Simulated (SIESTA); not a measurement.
The system is InPt.

```
Pt In
1.0
     1.58244    0.91362    4.32863
    -1.58244    0.91362    4.32863
     0.00000   -1.82725    4.32863
Pt In
1 1
Direct
  0.00000 0.00000 0.00000
  0.50000 0.50000 0.50000
```

The cell comes from a database or a generator and needn't be the stable form of this composition.

```yaml
Program: SIESTA 5.4.2
Task: single point
Functional: PBEsol
Potentials_or_basis: PseudoDojo 0.4 standard (PBEsol files)
Basis: DZP (energy shift 0.003 Ry; two zetas on semicore shells)
Grid_cutoff: 800 Ry
Energy_shift: 0.003 Ry
k_mesh: 10 × 10 × 10
Occupations: fermi-dirac, width 0.05 eV
Spin: no spin polarisation
```

On this cell: pressure -5.8 GPa; largest force under 0.003 eV/Å; band gap on the k mesh none (metal or under the smearing width).

The same run follows on a disturbed copy (atoms moved at random, drawn with an rms of 0.05 Å):

```
Pt In
1.0
     1.58244    0.91362    4.32863
    -1.58244    0.91362    4.32863
     0.00000   -1.82725    4.32863
Pt In
1 1
Direct
  0.96986 0.02138 0.00763
  0.47725 0.51998 0.50635
```

Q: What does the disturbed cell give?

A: The energy (extrapolated to zero smearing) moves by +1.1 meV/atom; pressure -5.8 GPa; largest force 0.180 eV/Å; band gap on the k mesh none (metal or under the smearing width).

Forces on the atoms (eV/Å):
```
Pt   0.035  0.020  0.175
In  -0.035 -0.019 -0.176
```

Stress tensor (GPa, compression positive):
```
-6.15 -0.02  0.03
-0.02 -6.12  0.02
 0.03  0.02 -5.10
```

Caveats: short orbitals over semicore shells can move pressures by several GPa; the basis of atomic orbitals isn't converged, which shifts pressures, moduli and gaps.

Of two timed runs behind this (PBEsol single point; inputs of 2 atoms), the shorter needed 3.3 min of wall time and the longer 3.4 min, on one thread of Intel Xeon 6975P-C (Granite Rapids). Launch command of the longer: `siesta InPt.fdf > InPt.out 2>&1`. The hosts were shared with other jobs.
